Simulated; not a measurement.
# TaSeS (P3m1): how the settings move a calculation

Question: which choices in the input matter for TaSeS (P3m1)?

Computed with an electronic-structure code (reference: DFT PBE, scalar-relativistic, plane waves, PAW, unless a step's input says otherwise).

6 further runs of the same task are left out: 5 for a known fault of the program, 1 set aside as unsound or not needed. Runs told in other sessions of the task aren't counted.

## (1) The starting structure

The structure is trigonal, space group P3m1 (No. 156). The conventional cell has a = 3.433 Å, b = 3.433 Å, c = 6.400 Å, α = 90.00°, β = 90.00°, γ = 120.00°. Around S (site symmetry 3m) lie 3 Ta at 2.49 Å. Around Se (site symmetry 3m) lie 3 Ta at 2.62 Å. Ta (site symmetry 3m) has 3 S at 2.49 Å and 3 Se at 2.62 Å in its first shell of neighbours.

Coordinates:

```
S Se Ta
1.0
     3.43333    0.00000    0.00000
    -1.71666    2.97335    0.00000
     0.00000    0.00000    6.39995
S Se Ta
1 1 1
Cartesian
  0.0000 1.9822 1.5712
  1.7167 0.9911 4.7610
  0.0000 0.0000 0.0678
```

## (2) Baseline

Input file input.yaml:

```yaml
crystal:
  lattice:
    - [3.4333282266, 0.0, 0.0]
    - [-1.7166641133, 2.9733494637, 0.0]
    - [0.0, 0.0, 6.3999508541]
  atoms:
    - { symbol: S, position: [0.3333333333, 0.6666666667, 0.245495] }
    - { symbol: Se, position: [0.6666666667, 0.3333333333, 0.743908] }
    - { symbol: Ta, position: [0.0, 0.0, 0.010597], spin: 0.05 }
basis:
  ecutwfc: 420
  ecutrho_ratio: 4
kpoints:
  mp_grid: { grid: [8, 8, 4] }
hamiltonian:
  xc: pbe
scf:
  occupations: { method: gaussian, width: 0.05 }
  lower_state_search: "off"
output:
  forces: true
  stress: true
  eigenvalues: true
  populations: true
magnetization:
  spin_polarized: true
relax:
  f_tol: 0.015
  max_steps: 40
  cell: { stress_tol: 0.15, fix: [volume] }
checkpoint:
  read: start.run
  write: ck
  compress: false
  write_wavefunctions: false
  write_every: 100000
```

Launch:

```console
$ dft run input.yaml --threads 4 --pin off --max-ram 8192MiB --backend cpu --events-out ev --progress --plain --runs-dir out
```

Excerpt of the output:

```text
[...]
Basis set: ecut = 420 eV, 1305 PW (Γ), exchange–correlation on 48×48×90 points (8 copies of the dense FFT grid, shifted against one another)
[...]
Magnetic group: BNS 156.49 (UNI 1279), of the structure as read, at distance tolerance 4.0e-5 Å
k-points: 35 of 256 (time reversal used)
[...]
SCF iter   1: F=—  HF=-16306.116510 eV  |F-HF|=—  |Δ(HF+E_count)|=         —  Δρ=2.76e-7 (↑2.76e-7 ↓2.75e-7)  dr2=8.82e-10  dr2_m=4.81e-13  M=-0.000 μB ∫|m|=0.000 μB  β_m=0.30  ethr=7.32e-8  ⟨swp⟩=3.3  Hψ=11326  notcnv=0
[...]
preconditioner: auto → Kerker (q_TF=auto, 2.459 Å⁻¹)  [metal: Δε(μ)=0.001 eV  Ē_g=8.398 eV  σ=0.050 eV  W_gap=0.01  n_scr=22 (ndim 8)  ℏωp=18.9 eV  f_vac=0.047  D(μ)=3.97/eV (n_scr^D=36)]
[...]
SCF iter   2: F=-16306.116510 eV  HF=-16306.116510 eV  |F-HF|=9.64e-11  |Δ(HF+E_count)|=   8.04e-9  Δρ=1.80e-7 (↑1.67e-7 ↓1.80e-7)  dr2=2.79e-10  dr2_m=4.24e-13  M=-0.000 μB ∫|m|=0.000 μB  ethr=2.52e-12  ⟨swp⟩=6.3  Hψ=5992  notcnv=0
[...]
relax step   1: F+E_penalty+E_count = -16306.11650994 eV  Δ(F+E_penalty+E_count) = +0.000e0 eV  max|allowed force component| = 1.408e-1 eV/Å  Δτ_max = 0.0000 Å  P = -0.394 GPa  Ω = 65.334 Å³  fix = [volume]  reactions: volume -0.394 GPa  (2 SCF iters, dr2 thre
[...]
relax step   2: F+E_penalty+E_count = -16306.11573354 eV  Δ(F+E_penalty+E_count) = +7.764e-4 eV  max|allowed force component| = 2.446e-1 eV/Å  Δτ_max = 0.0271 Å  P = +1.382 GPa  Ω = 65.334 Å³  fix = [volume]  (7 SCF iters, dr2 threshold 3.00e-7 eV, rejected (l
[...]
relax step   3: F+E_penalty+E_count = -16306.11823136 eV  Δ(F+E_penalty+E_count) = -1.721e-3 eV  max|allowed force component| = 1.596e-2 eV/Å  Δτ_max = 0.0121 Å  P = +0.418 GPa  Ω = 65.334 Å³  energy of the carried Pulay correction = +1.320e-17 eV  fix = [volu
[...]
relax step   4: F+E_penalty+E_count = -16306.11825556 eV  Δ(F+E_penalty+E_count) = -2.419e-5 eV  max|allowed force component| = 1.933e-3 eV/Å  Δτ_max = 0.0015 Å  P = +0.511 GPa  Ω = 65.334 Å³  energy of the carried Pulay correction = +9.898e-18 eV  fix = [volu
[...]
SCF iter   5: F=—  HF=-16306.118255 eV  |F-HF|=—  |Δ(HF+E_count)|=   3.27e-9  Δρ=2.88e-7 (↑2.88e-7 ↓2.68e-7)  dr2=5.81e-10  dr2_m=4.52e-13  M=-0.000 μB ∫|m|=0.000 μB  β_m=0.91  ethr=3.34e-12  ⟨swp⟩=2.0  Hψ=2056  notcnv=0
SCF iter   6: F=-16306.118255 eV  HF=-16306.118255 eV  |F-HF|=2.00e-11  |Δ(HF+E_count)|=  9.13e-10  Δρ=1.11e-7 (↑1.11e-7 ↓9.40e-8)  dr2=9.07e-11  dr2_m=4.03e-13  M=-0.000 μB ∫|m|=0.000 μB  ethr=1.00e-12  ⟨swp⟩=2.9  Hψ=5355  notcnv=0
[...]
relax step   5: F+E_penalty+E_count = -16306.11825503 eV  Δ(F+E_penalty+E_count) = +5.240e-7 eV  max|allowed force component| = 1.922e-3 eV/Å  Δτ_max = 0.0000 Å  P = +0.512 GPa  Ω = 65.334 Å³  fix = [volume]  reactions: volume +0.512 GPa  stress off target by 
[...]
SCF converged after 6 iterations
Magnetization: -0.0001 μB (17.5000 up, 17.5000 down)
[...]
Free energy (F): -16306.118255 eV
[...]
E sigma→0 (E₀):  -16306.115789 eV
[...]
Fermi energy:    10.327035 eV
[...]
  P = ⅓ Tr σ = 0.5116 GPa (5.116 kbar)
[...]
--- Relaxed structure (4 steps of the walk, 3 accepted, 1 SCFs on fresh bases) ---
[...]
```

Run time: 14 s. Hardware: 4 threads of Arm Neoverse V1, shared host; peak memory 0.47 GiB.

## (3) Changed: pseudopotentials.kind nc, pseudopotentials.accuracy standard, preconditioner local_kerker, lower_state_search left out

Input file input.yaml:

```yaml
crystal:
  lattice:
    - [3.426024563432, -7.004845351739e-33, 1.576090204141e-32]
    - [-1.713012281716, 2.967024305922, 2.735703521622e-33]
    - [2.937936364515e-32, 2.285061616845e-32, 6.427267009084]
  atoms:
    - { symbol: S, position: [0.3333333333333, 0.6666666666667, 0.2434336908705] }
    - { symbol: Se, position: [0.6666666666667, 0.3333333333333, 0.7459928829575] }
    - { symbol: Ta, position: [-1.151521372933e-34, -2.303042745867e-34, 0.01057342617194], spin: 1.0 }
basis:
  ecutwfc: 420
  ecutrho_ratio: 4
kpoints:
  mp_grid: { grid: [8, 8, 4] }
hamiltonian:
  xc: pbe
  pseudopotentials: { kind: nc, accuracy: standard }
scf:
  occupations: { method: gaussian, width: 0.05 }
  mixing: { preconditioner: local_kerker }
output:
  forces: true
  stress: true
magnetization:
  spin_polarized: true
```

Launch:

```console
$ dft run input.yaml --threads 4 --pin off --max-ram 8192MiB --backend cpu --events-out ev --progress --plain --runs-dir out
```

What it wrote, cut to the lines that bear on the results:

```text
Warning: basis.ecutwfc = 420 eV is below the records' recommended 1170.089609 eV, and the density's cutoff is lower with it unless basis.ecutrho_ratio is high enough to keep the records' density cutoff: compare with a run at a higher cutoff
Warning: basis.ecutrho_ratio = 4 (ecutrho = 1680 eV) is below the records' recommended 4680.358434 eV
Warning: RAYON_NUM_THREADS=4 ignored (pool sized by the plan → 4); use --threads N
[...]
Pseudopotentials: kind: nc
Pseudopotential: S, nc, valence charge 6, recommended cutoff 770 eV (normal), S.nc.paw (PseudoDojo's, or run here from an input of PseudoDojo's; its table is named by hamiltonian.pseudopotentials.accuracy)
Pseudopotential: Se, nc, valence charge 16, recommended cutoff 1170.089609 eV (normal), Se.nc.paw (PseudoDojo's, or run here from an input of PseudoDojo's; its table is named by hamiltonian.pseudopotentials.accuracy)
Pseudopotential: Ta, nc, valence charge 13, recommended cutoff 789.130201 eV (normal), Ta.nc.paw (PseudoDojo's, or run here from an input of PseudoDojo's; its table is named by hamiltonian.pseudopotentials.accuracy)
Functional definition: PBE
[...]
Crystal: 3 atoms, lattice volume = 65.334 Å³
Basis set: ecut = 420 eV, 1305 PW (Γ), exchange–correlation on 48×48×90 points (8 copies of the dense FFT grid, shifted against one another)
Bands: 22, of which v1, the nominal top of the filled ones, is band 18 counted from 1 (17 counted from 0)
Symmetry: 6 space group operations
Space group: P3m1 (ITA 156), of the structure as read, at distance tolerance 4.0e-5 Å
Magnetic group: BNS 156.49 (UNI 1279), of the structure as read, at distance tolerance 4.0e-5 Å
k-points: 35 of 256 (time reversal used)
[...]
Starting moments: Σ|m| = 1 μB on 1 of 3 sites
[...]
spin=Collinear: local-Kerker preconditioning applied to the charge; magnetization (m = ρ↑ − ρ↓) channel mixes plain (no charge-response kernel on spin).
SCF iter   1: F=—  HF=-5219.636734 eV  |F-HF|=—  |Δ(HF+E_count)|=         —  Δρ=2.80e-1 (↑2.79e-1 ↓2.80e-1)  dr2=6.09e1  dr2_m=2.34e-1  M=0.415 μB ∫|m|=0.461 μB  β_m=0.30  ethr=3.10e-3  ⟨swp⟩=5.6  Hψ=7998  notcnv=0
[...]
spin-set hold released at iteration 7 (site moments contracting): the magnetisation degrees of freedom join the quasi-Newton model from the next iteration; the mixer history was flushed
[...]
SCF iter  16: F=-5188.758688 eV  HF=-5188.758688 eV  |F-HF|=1.06e-10  |Δ(HF+E_count)|=   6.26e-9  Δρ=2.71e-7 (↑2.30e-7 ↓2.71e-7)  dr2=1.24e-10  dr2_m=1.23e-11  M=-0.000 μB ∫|m|=0.000 μB  ethr=7.89e-12  ⟨swp⟩=4.0  Hψ=4523  notcnv=0
WARN: the starting moments were not kept: the SCF closed with an absolute magnetisation of 2.9e-5 μB, where they sum to 1 μB in size (1 site). That is at most 0.1 of that sum. Measured as dr2_m measures the in/out step, that magnetisation stands 1.2e-10 eV from none, at or under the [...]
SCF converged after 16 iterations
Magnetization: -0.0000 μB (17.5000 up, 17.5000 down)
Absolute magnetization: 0.0000 μB (∫|ρ↑−ρ↓|)
Spin contamination: 0.0000 ħ² per cell (⟨S²⟩ above its minimum at these occupations)
Per-site moments (μB) at R_I (Å): [(-1.1078658175925315e-6, 1.0231766763348502), (-1.6191015505424648e-7, 1.0760123732289604), (-1.4268894247499375e-5, 1.0231766763348502)]
Free energy (F): -5188.758688 eV
[...]
E sigma→0 (E₀):  -5188.756814 eV
Entropy (-TS):   -0.003748 eV (-1.249 meV/atom)
Fermi energy:    10.386531 eV
[...]
--- Forces (eV/Å), atoms counted from 1 ---
  atom   1  S      0.00000000    -0.00000000    -0.16915274
  atom   2  Se    -0.00000000    -0.00000000     0.45561129
  atom   3  Ta     0.00000000     0.00000000    -0.28655986
[...]
--- Stress (GPa, compression-positive) ---
       -2.960336       0.000000       0.000000
        0.000000      -2.960336       0.000000
        0.000000       0.000000      -3.982675
  P = ⅓ Tr σ = -3.3011 GPa (-33.011 kbar)
```

Wall time 4.4 s (4 threads of Arm Neoverse V1, shared host); peak memory 0.37 GiB.

After a change of potentials the difference of the totals has no physical meaning; the pressure goes from 0.5 to -3.3 GPa and the largest force goes from 0.00 to 0.46 eV/Å. The search for lower states changed too. The cutoff is far under what these potentials recommend, so these values carry a basis error that can be large.

## (4) Variant: preconditioner local_kerker, lower_state_search left out

Input file input.yaml:

```yaml
crystal:
  lattice:
    - [3.426024563432, -7.004845351739e-33, 1.576090204141e-32]
    - [-1.713012281716, 2.967024305922, 2.735703521622e-33]
    - [2.937936364515e-32, 2.285061616845e-32, 6.427267009084]
  atoms:
    - { symbol: S, position: [0.3333333333333, 0.6666666666667, 0.2434336908705] }
    - { symbol: Se, position: [0.6666666666667, 0.3333333333333, 0.7459928829575] }
    - { symbol: Ta, position: [-1.151521372933e-34, -2.303042745867e-34, 0.01057342617194], spin: 1.0 }
basis:
  ecutwfc: 420
  ecutrho_ratio: 4
kpoints:
  mp_grid: { grid: [8, 8, 4] }
hamiltonian:
  xc: pbe
scf:
  occupations: { method: gaussian, width: 0.05 }
  mixing: { preconditioner: local_kerker }
output:
  forces: true
  stress: true
magnetization:
  spin_polarized: true
```

Launch:

```console
$ dft run input.yaml --threads 4 --pin off --max-ram 8192MiB --backend cpu --events-out ev --progress --plain --runs-dir out
```

What it wrote, cut to the lines that bear on the results:

```text
Warning: RAYON_NUM_THREADS=4 ignored (pool sized by the plan → 4); use --threads N
[...]
Pseudopotentials: kind: paw
Pseudopotential: S, paw, valence charge 6, recommended cutoff 420 eV (normal), S.paw
Pseudopotential: Se, paw, valence charge 16, recommended cutoff 420 eV (normal), Se.paw
Pseudopotential: Ta, paw, valence charge 13, recommended cutoff 420 eV (normal), Ta.paw
[... 1 set-up line as earlier in the session ...]
[...]
Crystal: 3 atoms, lattice volume = 65.334 Å³
Basis set: ecut = 420 eV, 1305 PW (Γ), exchange–correlation on 48×48×90 points (8 copies of the dense FFT grid, shifted against one another)
Bands: 22, of which v1, the nominal top of the filled ones, is band 18 counted from 1 (17 counted from 0)
[... 2 set-up lines as earlier in the session ...]
Magnetic group: BNS 156.49 (UNI 1279), of the structure as read, at distance tolerance 4.0e-5 Å
k-points: 35 of 256 (time reversal used)
[...]
Starting moments: Σ|m| = 1 μB on 1 of 3 sites
[...]
WARN: the starting moments were not kept: the SCF closed with an absolute magnetisation of 8.3e-5 μB, where they sum to 1 μB in size (1 site). That is at most 0.1 of that sum. Measured as dr2_m measures the in/out step, that magnetisation stands 8.5e-10 eV from none, at or under the [...]
SCF converged after 13 iterations
Magnetization: 0.0001 μB (17.5000 up, 17.5000 down)
Absolute magnetization: 0.0001 μB (∫|ρ↑−ρ↓|, with the PAW one-centre terms)
Spin contamination: 0.0000 ħ² per cell (⟨S²⟩ above its minimum at these occupations)
Per-site moments (μB) at R_I (Å): [(6.76357288715871e-6, 1.0231766763348502), (4.566813448445212e-6, 1.0760123732289604), (3.626662878460891e-5, 1.0231766763348502)]
Free energy (F): -16306.118255 eV
[...]
E sigma→0 (E₀):  -16306.115789 eV
Entropy (-TS):   -0.004933 eV (-1.644 meV/atom)
Fermi energy:    10.327037 eV
[...]
--- Forces (eV/Å), atoms counted from 1 ---
  atom   1  S      0.00000000    -0.00000000    -0.00145734
  atom   2  Se     0.00000000    -0.00000000    -0.00046636
  atom   3  Ta     0.00000000     0.00000000     0.00192117
[...]
--- Stress (GPa, compression-positive) ---
        0.514481       0.000000       0.000000
        0.000000       0.514481       0.000000
        0.000000       0.000000       0.505918
  P = ⅓ Tr σ = 0.5116 GPa (5.116 kbar)
```

Wall time 5 s (4 threads of Arm Neoverse V1, shared host); peak memory 0.44 GiB.

The changed input (mixing and search for lower states) leaves the energy the same to the digits printed. Both runs lost their moments, so the test says nothing on the magnetic state.

## (5) Changing settings: symmetry.detect false, ecutwfc 200 eV, lower_state_search left out

Input file input.yaml:

```yaml
crystal:
  lattice:
    - [3.426024563432, -7.004845351739e-33, 1.576090204141e-32]
    - [-1.713012281716, 2.967024305922, 2.735703521622e-33]
    - [2.937936364515e-32, 2.285061616845e-32, 6.427267009084]
  atoms:
    - { symbol: S, position: [0.3333333333333, 0.6666666666667, 0.2434336908705] }
    - { symbol: Se, position: [0.6666666666667, 0.3333333333333, 0.7459928829575] }
    - { symbol: Ta, position: [-1.151521372933e-34, -2.303042745867e-34, 0.01057342617194], spin: 1.0 }
  symmetry: { detect: false }
basis:
  ecutwfc: "200 eV"
  ecutrho_ratio: 4
kpoints:
  mp_grid: { grid: [8, 8, 4] }
hamiltonian:
  xc: pbe
scf:
  occupations: { method: gaussian, width: 0.05 }
output:
  forces: true
  stress: true
magnetization:
  spin_polarized: true
```

Launch:

```console
$ dft run input.yaml --threads 4 --pin off --max-ram 8192MiB --backend cpu --events-out ev --progress --plain --runs-dir out
```

What it wrote, cut to the lines that bear on the results:

```text
Warning: basis.ecutwfc = 200 eV is below the records' recommended 420 eV, and the density's cutoff is lower with it unless basis.ecutrho_ratio is high enough to keep the records' density cutoff: compare with a run at a higher cutoff
Warning: basis.ecutrho_ratio = 4 (ecutrho = 800 eV) is below the records' recommended 1680 eV
Warning: RAYON_NUM_THREADS=4 ignored (pool sized by the plan → 4); use --threads N
[...]
[... 5 set-up lines as earlier in the session ...]
[...]
Crystal: 3 atoms, lattice volume = 65.334 Å³
Basis set: ecut = 200 eV, 411 PW (Γ), exchange–correlation on 32×32×60 points (8 copies of the dense FFT grid, shifted against one another)
Bands: 22, of which v1, the nominal top of the filled ones, is band 18 counted from 1 (17 counted from 0)
Symmetry: 1 space group operations
[...]
SCF iter  16: F=-16301.628883 eV  HF=-16301.628883 eV  |F-HF|=1.02e-10  |Δ(HF+E_count)|=   2.42e-9  Δρ=1.66e-7 (↑1.59e-7 ↓1.66e-7)  dr2=9.40e-11  dr2_m=2.58e-12  M=0.038 μB ∫|m|=0.039 μB  ethr=2.75e-12  ⟨swp⟩=1.0  Hψ=19073  notcnv=0
[...]
SCF converged after 16 iterations
Magnetization: 0.0385 μB (17.5192 up, 17.4808 down)
Absolute magnetization: 0.0387 μB (∫|ρ↑−ρ↓|, with the PAW one-centre terms)
Spin contamination: 0.0000 ħ² per cell (⟨S²⟩ above its minimum at these occupations)
Per-site moments (μB) at R_I (Å): [(0.003174149397429055, 1.0231766763347634), (0.00207594679030463, 1.0760123732288773), (0.016925073502182753, 1.0231766763347634)]
Free energy (F): -16301.628883 eV
[...]
E sigma→0 (E₀):  -16301.626430 eV
Entropy (-TS):   -0.004907 eV (-1.636 meV/atom)
Fermi energy:    10.290760 eV
[...]
--- Forces (eV/Å), atoms counted from 1 ---
  atom   1  S      0.00000004     0.00000000    -0.07210234
  atom   2  Se    -0.00000007    -0.00000001     0.03115095
  atom   3  Ta     0.00000004     0.00000001     0.04091373
[...]
--- Stress (GPa, compression-positive) ---
       -0.539048      -0.000001       0.000000
       -0.000001      -0.539048       0.000000
        0.000000       0.000000      -0.124255
  P = ⅓ Tr σ = -0.4008 GPa (-4.008 kbar)
```

Run time: 7 s. Hardware: 4 threads of Arm Neoverse V1, shared host; peak memory 0.43 GiB.

Changing the use of symmetry, cutoff and search for lower states moves the energy by +1.50 eV/atom, and the pressure goes from 0.5 to -0.4 GPa and the largest force goes from 0.00 to 0.07 eV/Å. The log warns that the cutoff is under what these potentials recommend, so the shift holds truncation error.

## (6) Side by side

```tsv
run	ending	energy change	pressure (GPa)	gap (eV)	force (eV/Å)	cycles	time
reference	converged	0	0.5	0.00	0.00	-	14 s
1: pseudopotentials.kind nc, pseudopotentials.accuracy standard, preconditioner local_kerker, lower_state_search left out	converged	not comparable	-3.3	0.00	0.46	16	4.4 s
2: preconditioner local_kerker, lower_state_search left out	converged	0.0 meV/atom	0.5	0.00	0.00	13	5 s
3: symmetry.detect false, ecutwfc 200 eV, lower_state_search left out	converged	+1.50 eV/atom	-0.4	0.00	0.07	16	7 s
```

Times don't compare one to one where runs were asked for different outputs or read a saved state (see the inputs); cycles may leave out searches for a lower state.

**Reading.** Of the converged runs whose energies compare with the reference's, «symmetry.detect false, ecutwfc 200 eV, lower_state_search left out» moves the energy most (+1.50 eV/atom) and «preconditioner local_kerker, lower_state_search left out» least (0.0 meV/atom). Runs 1 and 3 ran under the cutoff that the potentials recommend, as the log warns, so basis error is mixed into their values, and swamps them where the cutoff is far short.

The cell is layered and no dispersion term is used, so the spacing and stiffness across the layers are uncertain.
